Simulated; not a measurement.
# V2O5: field gradients as cell or settings change, part 2 of 4

Aim: follow the field gradients at the nuclei of V2O5 through further changes. The cell is a structure deposited in the COD. Its positions were relaxed in an earlier run. Planned: z stretched by +2 %, ions relaxed; z stretched by +3 %, ions relaxed; functional LDA at the relaxed positions; functional PBEsol at the relaxed positions.

DFT, PBE, plane-wave PAW, default files, scalar-relativistic, as far as a step names no other. The steps go on from the part before.

**3. Z stretched by +3 %, ions relaxed**

input.yaml reads:

```yaml
crystal:
  lattice:
    - [11.48, 0.0, 0.0]
    - [0.0, 4.36, 0.0]
    - [0.0, 0.0, 3.66165]
  atoms:
    - { symbol: V, position: [0.1485837062, 0.1147106203, -0.0185843341] }
    - { symbol: V, position: [0.3514162938, 0.8852893797, 0.4814156659] }
    - { symbol: V, position: [0.8514162938, 0.1147106203, -0.0185843341] }
    - { symbol: V, position: [0.6485837062, 0.8852893797, 0.4814156659] }
    - { symbol: O, position: [0.0, 0.0019411873, -0.0185403691] }
    - { symbol: O, position: [0.5, 0.9980588127, 0.4814596309] }
    - { symbol: O, position: [0.1449713713, 0.4780156606, 0.9814158911] }
    - { symbol: O, position: [0.3550286287, 0.5219843394, 0.4814158911] }
    - { symbol: O, position: [0.8550286287, 0.4780156606, 0.9814158911] }
    - { symbol: O, position: [0.6449713713, 0.5219843394, 0.4814158911] }
    - { symbol: O, position: [0.1807924298, 0.0060177787, 0.4814386275] }
    - { symbol: O, position: [0.3192075702, 0.9939822213, 0.9814386275] }
    - { symbol: O, position: [0.8192075702, 0.0060177787, 0.4814386275] }
    - { symbol: O, position: [0.6807924298, 0.9939822213, 0.9814386275] }
kpoints:
  mp_grid: { grid: [2, 6, 7] }
scf:
  occupations: { method: fermi_dirac, width: 0.02 }
hamiltonian:
  xc: pbe
  pseudopotentials: { kind: paw }
output:
  forces: true
  stress: true
  populations: true
  efg:
    quadrupole_moments_barn: { V: -0.052, O: -0.02558 }
    contact_densities: true
relax:
  f_tol: 0.02
  max_steps: 60
```

Run with:

```console
dft run input.yaml --threads 4 --pin off --max-ram 8192MiB --backend cpu --events-out ev --progress --plain --runs-dir out
```

Standard output:

```text
Warning: output.stress: scf.convergence.dr2_threshold = 1e-7 eV (the SCF's general default) is looser than the 1.4e-9 eV advised for a printed stress (1e-10 eV for each atom of the cell: 14). What an SCF threshold leaves in a stress goes as its square root, and in the free energy as the threshold itself, and one threshold admits the most on a small cell: of the crystals measured, under no hybrid functional and no lock of the moments, on runs that ended without the residual-converged pass, on stresses that held no estimate of that error, the worst erred by over 100 MPa in a component at 1e-7 eV an atom and by under 5 at 1e-10. Every solve of this run answers to scf.convergence.dr2_threshold, and the tensor of one is reported: a single SCF on the reported geometry and on this run's grids (its basis.xc_grid and basis.ecutrho_ratio typed), with scf.convergence.dr2_threshold at 1.4e-9 eV or tighter, prints it and tightens no other solve. Else set scf.convergence.dr2_threshold to 1.4e-9 eV or tighter. The threshold is an SCF's pass mark: one that does not reach it within its budget of iterations ends unconverged, or closes short of it on a stop that the run arms, and scf.convergence.dr2_threshold's page says what that costs each kind of run
Warning: RAYON_NUM_THREADS=4 ignored (pool sized by the plan → 4); use --threads N
Engine: dft, aarch64-unknown-linux-gnu
Pseudopotentials: kind: paw
Pseudopotential: V, paw, valence charge 13, recommended cutoff 420 eV (normal), V.paw
Pseudopotential: O, paw, valence charge 6, recommended cutoff 420 eV (normal), O.paw
Functional definition: PBE
  parameter kappa = 0.804
  parameter beta = 0.06672455060314922
  exchange = pbe_x(kappa = kappa, mu = beta*pi^2/3)
  correlation = pbe_c(beta = beta)
Crystal: 14 atoms, lattice volume = 183.276 Å³
Basis set: ecut = 420 eV, 3581 PW (Γ), exchange–correlation on 160×60×50 points (8 copies of the dense FFT grid, shifted against one another)
Bands: 70, of which v1, the nominal top of the filled ones, is band 56 counted from 1 (55 counted from 0)
Symmetry: 4 space group operations
Space group: Pmn21 (ITA 31), of the structure as read, at distance tolerance 5.7e-5 Å
k-points: 32 of 84 (time reversal used)
Non-local potential: V, projectors of the file, l = 0: 3, l = 1: 2, l = 2: 3, l = 3: 1
Non-local potential: O, projectors of the file, l = 0: 2, l = 1: 2, l = 2: 1
PAW form: soft (Blöchl's): semilocal exchange-correlation on the pseudo side does not see the compensation charge
PAW one-centre angular grid: V, 590 points (default); XC on 64 Gauss nodes
PAW one-centre angular grid: O, 110 points (default); XC on 64 Gauss nodes
Initial density: superposition of atomic densities (neutral atoms: chi_scale 0, normalization atom), corrected by the library's trained network
Initial wavefunctions: pseudopotential atomic-orbital guess
Functional: x = pbe(κ = 0.804, μ = 0.2195149727645171), c = pbe(β = 0.06672455060314922)
SCF iter   1: F=—  HF=-17331.233085 eV  |F-HF|=—  |Δ(HF+E_count)|=         —  Δρ=8.87e-3  dr2=1.81e-1  ethr=1.77e-3  ⟨swp⟩=5.2  Hψ=7739  notcnv=0  defer=88
preconditioner: auto → Resta (q_TF=auto, 2.513 Å⁻¹)  ε∞=7.7  [insulator: Δε(μ)=1.747 eV  Ē_g=9.443 eV  σ=0.020 eV  W_gap=1.00  n_scr=56 (ndim 8)  ℏωp=24.5 eV  f_vac=0.169  D(μ)=0.00/eV (n_scr^D=0)  ε∞_Penn≈7.7]
SCF iter   2: F=—  HF=-17331.234347 eV  |F-HF|=—  |Δ(HF+E_count)|=   1.26e-3  Δρ=1.05e-2  dr2=1.80e-1  ethr=1.62e-4  ⟨swp⟩=2.0  Hψ=3547  notcnv=0  defer=270
SCF iter   3: F=—  HF=-17331.215526 eV  |F-HF|=—  |Δ(HF+E_count)|=   1.88e-2  Δρ=2.96e-3  dr2=1.74e-2  ethr=1.61e-4  ⟨swp⟩=2.0  Hψ=3087  notcnv=0  defer=270
SCF iter   4: F=—  HF=-17331.214966 eV  |F-HF|=—  |Δ(HF+E_count)|=   5.60e-4  Δρ=1.39e-3  dr2=4.64e-3  ethr=1.55e-5  ⟨swp⟩=2.0  Hψ=3108  notcnv=0  defer=270
SCF iter   5: F=—  HF=-17331.214543 eV  |F-HF|=—  |Δ(HF+E_count)|=   4.23e-4  Δρ=3.48e-4  dr2=3.06e-4  ethr=4.15e-6  ⟨swp⟩=2.0  Hψ=3123  notcnv=0  defer=270
SCF iter   6: F=—  HF=-17331.214613 eV  |F-HF|=—  |Δ(HF+E_count)|=   7.05e-5  Δρ=2.34e-4  dr2=1.23e-4  ethr=2.73e-7  ⟨swp⟩=2.0  Hψ=3320  notcnv=0  defer=270
SCF iter   7: F=—  HF=-17331.214606 eV  |F-HF|=—  |Δ(HF+E_count)|=   7.30e-6  Δρ=8.66e-5  dr2=1.63e-5  ethr=1.10e-7  ⟨swp⟩=2.0  Hψ=3209  notcnv=0  defer=270
SCF iter   8: F=-17331.214611 eV  HF=-17331.214610 eV  |F-HF|=1.30e-6  |Δ(HF+E_count)|=   4.25e-6  Δρ=2.91e-5  dr2=1.86e-6  ethr=8.93e-9  ⟨swp⟩=4.0  Hψ=6692  notcnv=0
SCF 1 converged in 8 iterations: F = -17331.214611 eV  dr2 = 1.86e-6
relax step   1: F+E_penalty+E_count = -17331.21461143 eV  Δ(F+E_penalty+E_count) = +0.000e0 eV  max|allowed force component| = 5.400e-1 eV/Å  Δτ_max = 0.0000 Å  (8 SCF iters, dr2 threshold 1.00e-5 eV, accepted)
Initial density: handed on by an earlier stage of this run
Initial wavefunctions: those handed on with the density
iter 1 solved again at ethr=2.92e-5 eV; its pass at ethr=3.10e-3 eV (dr2=3.27e-2 eV) is discarded
SCF iter   1: F=—  HF=-17331.252116 eV  |F-HF|=—  |Δ(HF+E_count)|=         —  Δρ=4.56e-3  dr2=3.23e-2  ethr=2.92e-5  ⟨swp⟩=1.1  Hψ=5863  notcnv=0  defer=271
preconditioner: auto → Resta (q_TF=auto, 2.513 Å⁻¹)  ε∞=7.8  [insulator: Δε(μ)=1.680 eV  Ē_g=9.415 eV  σ=0.020 eV  W_gap=1.00  n_scr=56 (ndim 8)  ℏωp=24.5 eV  f_vac=0.169  D(μ)=0.00/eV (n_scr^D=0)  ε∞_Penn≈7.8]
SCF iter   2: F=—  HF=-17331.249983 eV  |F-HF|=—  |Δ(HF+E_count)|=   2.13e-3  Δρ=3.54e-3  dr2=1.91e-2  ethr=2.88e-5  ⟨swp⟩=2.0  Hψ=3234  notcnv=0  defer=271
SCF iter   3: F=—  HF=-17331.247891 eV  |F-HF|=—  |Δ(HF+E_count)|=   2.09e-3  Δρ=1.45e-3  dr2=2.52e-3  ethr=1.71e-5  ⟨swp⟩=2.0  Hψ=3042  notcnv=0  defer=271
SCF iter   4: F=—  HF=-17331.248063 eV  |F-HF|=—  |Δ(HF+E_count)|=   1.72e-4  Δρ=7.38e-4  dr2=4.33e-4  ethr=2.25e-6  ⟨swp⟩=2.0  Hψ=2728  notcnv=0  defer=271
SCF iter   5: F=—  HF=-17331.248052 eV  |F-HF|=—  |Δ(HF+E_count)|=   1.18e-5  Δρ=1.34e-4  dr2=2.50e-5  ethr=3.87e-7  ⟨swp⟩=2.2  Hψ=3058  notcnv=0  defer=271
SCF iter   6: F=-17331.248051 eV  HF=-17331.248057 eV  |F-HF|=5.52e-6  |Δ(HF+E_count)|=   5.04e-6  Δρ=7.02e-5  dr2=1.05e-5  ethr=1.63e-8  ⟨swp⟩=4.0  Hψ=6954  notcnv=0
SCF 2 converged in 6 iterations: F = -17331.248051 eV  dr2 = 1.05e-5
relax step   2: F+E_penalty+E_count = -17331.24805117 eV  Δ(F+E_penalty+E_count) = -3.344e-2 eV  max|allowed force component| = 2.523e-1 eV/Å  Δτ_max = 0.0178 Å  (6 SCF iters, dr2 threshold 1.82e-5 eV, accepted)
SCF iter   1: F=—  HF=-17331.260208 eV  |F-HF|=—  |Δ(HF+E_count)|=         —  Δρ=3.35e-3  dr2=1.66e-2  ethr=1.95e-4  ⟨swp⟩=3.0  Hψ=4477  notcnv=0  defer=264
preconditioner: auto → Resta (q_TF=auto, 2.513 Å⁻¹)  ε∞=7.8  [insulator: Δε(μ)=1.681 eV  Ē_g=9.427 eV  σ=0.020 eV  W_gap=1.00  n_scr=56 (ndim 8)  ℏωp=24.5 eV  f_vac=0.170  D(μ)=0.00/eV (n_scr^D=0)  ε∞_Penn≈7.8]
SCF iter   2: F=—  HF=-17331.258908 eV  |F-HF|=—  |Δ(HF+E_count)|=   1.30e-3  Δρ=2.39e-3  dr2=8.51e-3  ethr=1.48e-5  ⟨swp⟩=2.0  Hψ=3552  notcnv=0  defer=264
SCF iter   3: F=—  HF=-17331.258008 eV  |F-HF|=—  |Δ(HF+E_count)|=   9.00e-4  Δρ=1.10e-3  dr2=1.60e-3  ethr=7.60e-6  ⟨swp⟩=2.0  Hψ=3052  notcnv=0  defer=264
SCF iter   4: F=—  HF=-17331.258385 eV  |F-HF|=—  |Δ(HF+E_count)|=   3.76e-4  Δρ=5.68e-4  dr2=3.07e-4  ethr=1.43e-6  ⟨swp⟩=2.0  Hψ=2765  notcnv=0  defer=264
SCF iter   5: F=—  HF=-17331.258368 eV  |F-HF|=—  |Δ(HF+E_count)|=   1.69e-5  Δρ=1.22e-4  dr2=2.29e-5  ethr=2.74e-7  ⟨swp⟩=2.2  Hψ=3014  notcnv=0  defer=264
SCF iter   6: F=—  HF=-17331.258373 eV  |F-HF|=—  |Δ(HF+E_count)|=   5.08e-6  Δρ=6.76e-5  dr2=9.93e-6  ethr=2.05e-8  ⟨swp⟩=2.0  Hψ=3144  notcnv=0  defer=264
SCF iter   7: F=-17331.258374 eV  HF=-17331.258373 eV  |F-HF|=5.71e-7  |Δ(HF+E_count)|=   1.40e-7  Δρ=1.96e-5  dr2=7.16e-7  ethr=3.55e-9  ⟨swp⟩=2.5  Hψ=7260  notcnv=0
SCF 3 converged in 7 iterations: F = -17331.258374 eV  dr2 = 7.16e-7
relax step   3: F+E_penalty+E_count = -17331.25837351 eV  Δ(F+E_penalty+E_count) = -1.032e-2 eV  max|allowed force component| = 2.101e-2 eV/Å  Δτ_max = 0.0129 Å  (7 SCF iters, dr2 threshold 3.98e-6 eV, accepted)
SCF iter   1: F=—  HF=-17331.258274 eV  |F-HF|=—  |Δ(HF+E_count)|=         —  Δρ=5.31e-4  dr2=3.43e-4  ethr=1.04e-5  ⟨swp⟩=2.1  Hψ=3905  notcnv=0  defer=264
preconditioner: auto → Resta (q_TF=auto, 2.513 Å⁻¹)  ε∞=7.8  [insulator: Δε(μ)=1.679 eV  Ē_g=9.430 eV  σ=0.020 eV  W_gap=1.00  n_scr=56 (ndim 8)  ℏωp=24.5 eV  f_vac=0.170  D(μ)=0.00/eV (n_scr^D=0)  ε∞_Penn≈7.8]
SCF iter   2: F=—  HF=-17331.258257 eV  |F-HF|=—  |Δ(HF+E_count)|=   1.71e-5  Δρ=4.15e-4  dr2=2.66e-4  ethr=3.06e-7  ⟨swp⟩=2.2  Hψ=3461  notcnv=0  defer=264
SCF iter   3: F=—  HF=-17331.258231 eV  |F-HF|=—  |Δ(HF+E_count)|=   2.56e-5  Δρ=2.20e-4  dr2=6.61e-5  ethr=2.38e-7  ⟨swp⟩=2.0  Hψ=2865  notcnv=0  defer=264
SCF iter   4: F=—  HF=-17331.258730 eV  |F-HF|=—  |Δ(HF+E_count)|=   4.99e-4  Δρ=1.16e-4  dr2=2.10e-5  ethr=5.90e-8  ⟨swp⟩=2.0  Hψ=2910  notcnv=0  defer=264
SCF iter   5: F=—  HF=-17331.258727 eV  |F-HF|=—  |Δ(HF+E_count)|=   3.11e-6  Δρ=2.52e-5  dr2=1.25e-6  ethr=1.87e-8  ⟨swp⟩=2.0  Hψ=2892  notcnv=0  defer=264
SCF iter   6: F=—  HF=-17331.258727 eV  |F-HF|=—  |Δ(HF+E_count)|=   1.77e-7  Δρ=8.13e-6  dr2=1.26e-7  ethr=1.12e-9  ⟨swp⟩=2.3  Hψ=3010  notcnv=0  defer=264
SCF iter   7: F=-17331.258727 eV  HF=-17331.258727 eV  |F-HF|=1.64e-8  |Δ(HF+E_count)|=   8.86e-8  Δρ=4.27e-6  dr2=3.41e-8  ethr=8.93e-11  ⟨swp⟩=4.0  Hψ=6757  notcnv=0
SCF 4 converged in 7 iterations: F = -17331.258727 eV  dr2 = 3.41e-8
relax step   4: F+E_penalty+E_count = -17331.25872713 eV  Δ(F+E_penalty+E_count) = -3.536e-4 eV  max|allowed force component| = 5.087e-3 eV/Å  Δτ_max = 0.0053 Å  (7 SCF iters, accepted)
NSCF: frozen V_eff on 32 k-points
the band table was solved once a step of the walk had ended and its energy, with any forces and stress, was formed, with the checks that follow a solve (9822 applications of the Hamiltonian). They found nothing against the state; the energy, forces and stress were not computed again (output.eigenvalues in the input reference)
SCF converged after 7 iterations
Free energy (F): -17331.258727 eV
Harris-Foulkes:  -17331.258727 eV  (|F-HF|=1.64e-8)
Internal energy: -17331.258727 eV  (E = F + TS)
E sigma→0 (E₀):  -17331.258727 eV
Fermi energy:    4.875673 eV
--- Per-component energies (eV) ---
  E_band       = -1443.549808
  E_kinetic    = 3080.994423
  E_local      = -11306.700257  (includes V_loc(G=0)·N_el)
  E_nonlocal   = 273.978623
  E_hartree    = 4612.790291
  E_xc         = -1253.554397
  E_vxc        = -1594.132598  (∫ρ·V_xc dr)
  E_paw        = -6015.447499  (= ΣΔE_a)
  E_vpaw       = -1123.294680  (= ΣTr[D̂ρ^β])
  E_aug_tail   = 0.025017  (compensation charges beyond the density's cutoff)
  E_ewald      = -6723.344928
  E_smearing   = -0.000000  (= −TS)
  E_closure    = -0.000000  (closes the sum)
  Σ components = -17331.258727   (vs F -17331.258727, Δ=0.00e0)
--- Forces (eV/Å), atoms counted from 1 ---
  atom   1  V     -0.00433797     0.00216591     0.00005502
  atom   2  V      0.00433797    -0.00216591     0.00005502
  atom   3  V      0.00433797     0.00216591     0.00005502
  atom   4  V     -0.00433797    -0.00216591     0.00005502
  atom   5  O      0.00000000    -0.00431068    -0.00015621
  atom   6  O      0.00000000     0.00431068    -0.00015621
  atom   7  O     -0.00186180     0.00241016    -0.00007894
  atom   8  O      0.00186180    -0.00241016    -0.00007894
  atom   9  O      0.00186180     0.00241016    -0.00007894
  atom  10  O     -0.00186180    -0.00241016    -0.00007894
  atom  11  O      0.00508664     0.00427538     0.00010321
  atom  12  O     -0.00508664    -0.00427538     0.00010321
  atom  13  O     -0.00508664     0.00427538     0.00010321
  atom  14  O      0.00508664    -0.00427538     0.00010321
  max |Σ_I F_I| component: 4.76e-6 eV/Å
--- Stress (GPa, compression-positive) ---
        0.675682       0.000000       0.000000
        0.000000       2.000136       0.000000
        0.000000       0.000000      -3.892081
  P = ⅓ Tr σ = -0.4054 GPa (-4.054 kbar)
--- PAW observables at the nuclei: V_zz in 10²¹ V/m², potentials from the cell's mean, atoms counted from 1 ---
  atom   1  V  V_zz =    +1.689591   η = 0.3518   by run symmetry: allowed   C_q = -2.1244 MHz
            electrostatic potential = -2684.818871 V   contact ρ = 66017.233871 e/Å³
  atom   2  V  V_zz =    +1.689591   η = 0.3518   by run symmetry: allowed   C_q = -2.1244 MHz
            electrostatic potential = -2684.818871 V   contact ρ = 66017.233871 e/Å³
  atom   3  V  V_zz =    +1.689591   η = 0.3518   by run symmetry: allowed   C_q = -2.1244 MHz
            electrostatic potential = -2684.818871 V   contact ρ = 66017.233871 e/Å³
  atom   4  V  V_zz =    +1.689591   η = 0.3518   by run symmetry: allowed   C_q = -2.1244 MHz
            electrostatic potential = -2684.818871 V   contact ρ = 66017.233871 e/Å³
  atom   5  O  V_zz =    -6.319064   η = 0.0298   by run symmetry: allowed   C_q = +3.9085 MHz
            electrostatic potential = -619.826332 V   contact ρ = 2158.795214 e/Å³
  atom   6  O  V_zz =    -6.319064   η = 0.0298   by run symmetry: allowed   C_q = +3.9085 MHz
            electrostatic potential = -619.826332 V   contact ρ = 2158.795214 e/Å³
  atom   7  O  V_zz =    +1.317287   η = 0.7630   by run symmetry: allowed   C_q = -0.8148 MHz
            electrostatic potential = -619.757416 V   contact ρ = 2162.327773 e/Å³
  atom   8  O  V_zz =    +1.317287   η = 0.7630   by run symmetry: allowed   C_q = -0.8148 MHz
            electrostatic potential = -619.757416 V   contact ρ = 2162.327773 e/Å³
  atom   9  O  V_zz =    +1.317287   η = 0.7630   by run symmetry: allowed   C_q = -0.8148 MHz
            electrostatic potential = -619.757416 V   contact ρ = 2162.327773 e/Å³
  atom  10  O  V_zz =    +1.317287   η = 0.7630   by run symmetry: allowed   C_q = -0.8148 MHz
            electrostatic potential = -619.757416 V   contact ρ = 2162.327773 e/Å³
  atom  11  O  V_zz =    -5.649691   η = 0.6545   by run symmetry: allowed   C_q = +3.4945 MHz
            electrostatic potential = -619.776224 V   contact ρ = 2157.395926 e/Å³
  atom  12  O  V_zz =    -5.649691   η = 0.6545   by run symmetry: allowed   C_q = +3.4945 MHz
            electrostatic potential = -619.776224 V   contact ρ = 2157.395926 e/Å³
  atom  13  O  V_zz =    -5.649691   η = 0.6545   by run symmetry: allowed   C_q = +3.4945 MHz
            electrostatic potential = -619.776224 V   contact ρ = 2157.395926 e/Å³
  atom  14  O  V_zz =    -5.649691   η = 0.6545   by run symmetry: allowed   C_q = +3.4945 MHz
            electrostatic potential = -619.776224 V   contact ρ = 2157.395926 e/Å³
--- Band table (eV; the first three rows and the last of 32) ---
  k-point 0: bands = ["-60.0670", "-60.0653", "-60.0546", "-60.0529", "-34.0801", "-34.0779", "-34.0737", "-34.0688", "-33.9900", "-33.9397", "-33.9062", "-33.8791", "-33.8766", "-33.8580", "-33.8376", "-33.8351", "-13.5055", "-13.3559", "-12.5047", "-12.3374", "-12.3025", "-12.2570", "-11.9658", "-11.9548", "-11.8341", "-11.7910", "-0.2809", "-0.2715", "-0.2589", "-0.1120", "-0.0374", "0.5015", "1.0758", "1.1770", "1.3256", "1.4358", "1.7804", "1.7852", "1.8769", "1.9022", "1.9376", "1.9712", "1.9856", "2.0380", "2.0665", "2.1182", "2.1404", "2.3819", "2.5475", "2.8817", "2.8828", "2.9494", "3.1914", "3.2428", "3.3576", "3.3769", "5.7068", "5.8613", "7.1372", "7.2517", "7.3259", "7.3950", "7.6418", "7.8938", "8.0471", "8.0545", "8.0766", "8.2932", "8.3638", "8.8209"]
  k-point 1: bands = ["-60.0661", "-60.0644", "-60.0549", "-60.0533", "-34.0792", "-34.0771", "-34.0732", "-34.0685", "-33.9890", "-33.9401", "-33.9207", "-33.8940", "-33.8750", "-33.8507", "-33.8446", "-33.8406", "-13.3947", "-13.2401", "-12.4768", "-12.2894", "-12.2809", "-12.2454", "-11.9534", "-11.9423", "-11.8487", "-11.7983", "-0.5471", "-0.5338", "-0.2420", "-0.0255", "-0.0066", "0.5690", "1.1061", "1.2171", "1.2641", "1.3381", "1.3810", "1.4462", "1.8547", "1.8834", "1.9135", "1.9406", "1.9868", "2.0183", "2.0922", "2.1429", "2.1769", "2.4220", "2.6285", "2.6503", "2.7447", "3.2009", "3.2859", "3.3384", "3.3386", "3.5231", "5.8311", "5.9731", "7.1310", "7.2003", "7.2654", "7.3890", "7.4653", "7.5703", "7.7982", "7.7994", "7.9297", "7.9312", "8.5767", "8.7595"]
  k-point 2: bands = ["-60.0638", "-60.0621", "-60.0561", "-60.0544", "-34.0768", "-34.0747", "-34.0722", "-34.0682", "-33.9865", "-33.9473", "-33.9427", "-33.9209", "-33.8729", "-33.8595", "-33.8504", "-33.8478", "-13.1099", "-12.9378", "-12.4591", "-12.2171", "-12.2165", "-12.2130", "-11.9249", "-11.9115", "-11.8879", "-11.8213", "-0.8418", "-0.8089", "-0.1529", "0.0016", "0.0426", "0.6724", "0.7216", "0.8115", "0.9875", "1.1644", "1.1943", "1.2280", "1.6346", "1.7584", "1.7853", "1.8925", "1.9206", "1.9665", "2.1033", "2.1351", "2.2130", "2.3025", "2.3924", "2.7450", "2.9328", "3.1237", "3.3187", "3.3469", "3.5566", "3.5901", "6.0224", "6.1898", "6.9035", "6.9322", "7.1499", "7.3577", "7.4251", "7.5089", "7.7725", "7.7811", "7.9213", "8.0054", "8.5122", "8.7552"]
  k-point 31: bands = ["-60.0603", "-60.0603", "-60.0570", "-60.0570", "-34.0777", "-34.0777", "-34.0746", "-34.0746", "-33.9754", "-33.9754", "-33.9433", "-33.9433", "-33.8698", "-33.8698", "-33.8536", "-33.8536", "-12.6151", "-12.6151", "-12.3353", "-12.3353", "-12.1505", "-12.1505", "-11.8462", "-11.8462", "-11.7838", "-11.7838", "-0.6931", "-0.6931", "-0.2474", "-0.2474", "-0.1537", "-0.1537", "0.1210", "0.1210", "0.3237", "0.3237", "0.5636", "0.5636", "0.8861", "0.8861", "0.9949", "0.9949", "1.3875", "1.3875", "1.9279", "1.9279", "2.2590", "2.2590", "3.2736", "3.2736", "3.5748", "3.5748", "3.9624", "3.9624", "3.9971", "3.9971", "6.2784", "6.2784", "6.9662", "6.9662", "7.5909", "7.5909", "7.7404", "7.7404", "7.8922", "7.8922", "8.0844", "8.0844", "9.1673", "9.1673"]
--- Relaxed structure (4 steps of the walk, 4 accepted, 0 SCFs on fresh bases) ---
  F+E_penalty+E_count = -17331.25872713 eV   max|allowed force component| = 5.087e-3 eV/Å
  atoms:
    - { symbol: V, position: [0.14975493924008534, 0.10906894418908292, -0.018575401008808168] }
    - { symbol: V, position: [0.3502450607599147, 0.8909310558109171, 0.4814245989911919] }
    - { symbol: V, position: [0.8502450607599148, 0.10906894418908292, -0.018575401008808168] }
    - { symbol: V, position: [0.6497549392400854, 0.8909310558109171, 0.4814245989911919] }
    - { symbol: O, position: [-8.095088395859913e-21, -0.0017567661396118918, -0.018561596199704287] }
    - { symbol: O, position: [0.5, 1.001756766139612, 0.4814384038002957] }
    - { symbol: O, position: [0.14597541616630405, 0.47216436360023095, 0.981430485556542] }
    - { symbol: O, position: [0.3540245838336961, 0.527835636399769, 0.481430485556542] }
    - { symbol: O, position: [0.854024583833696, 0.47216436360023095, 0.981430485556542] }
    - { symbol: O, position: [0.645975416166304, 0.527835636399769, 0.481430485556542] }
    - { symbol: O, position: [0.18116967179639185, 0.01202639261237269, 0.48142571350211827] }
    - { symbol: O, position: [0.3188303282036082, 0.9879736073876272, 0.9814257135021183] }
    - { symbol: O, position: [0.8188303282036083, 0.01202639261237269, 0.48142571350211827] }
    - { symbol: O, position: [0.6811696717963918, 0.9879736073876272, 0.9814257135021183] }
--- Löwdin populations: 14 sites ---
  site symbol       q [e]
     0      V     11.5929
     1      V     11.5929
     2      V     11.5929
     3      V     11.5929
     4      O      6.5490
     5      O      6.5490
     6      O      6.3565
     7      O      6.3565
     8      O      6.3565
     9      O      6.3565
    10      O      6.6800
    11      O      6.6800
    12      O      6.6800
    13      O      6.6800
  spilling = 0.003434 (of n_electrons = 112.000000)
```

Wall time 41 s (4 threads of Arm Neoverse V2, shared host); peak memory 0.82 GiB.

Relaxation path:

```
step  energy change (eV)  largest force component (eV/Å)
   1              0.0000                           0.540
   2             -0.0334                           0.252
   3             -0.0438                           0.021
   4             -0.0441                           0.005
```

Largest displacement: 0.028 Å (atom 2 and its like, V); mean 0.026 Å.

At the end: gap on the mesh 1.68 eV, largest force 0.007 eV/Å, pressure -0.4 GPa.

Beside the values of step 2 (V_zz in 10²¹ V/m²):

```
site          atoms  V_zz, step 2  V_zz, step 3  η, step 2  η, step 3
   V     1, 2, 3, …          1.14          1.69       0.70       0.35
  O5           5, 6         -6.18         -6.32       0.02       0.03
  O7     7, 8, 9, …          1.21          1.32       0.94       0.76
 O11  11, 12, 13, …         -5.45         -5.65       0.67       0.65
```

The sizes of the gradients above 0.15 moved by 6 % in the median, 48 % at the site that moves most (small gradients counted from 0.15; V, 1.14 to 1.69).

[end of part 2 of 4]
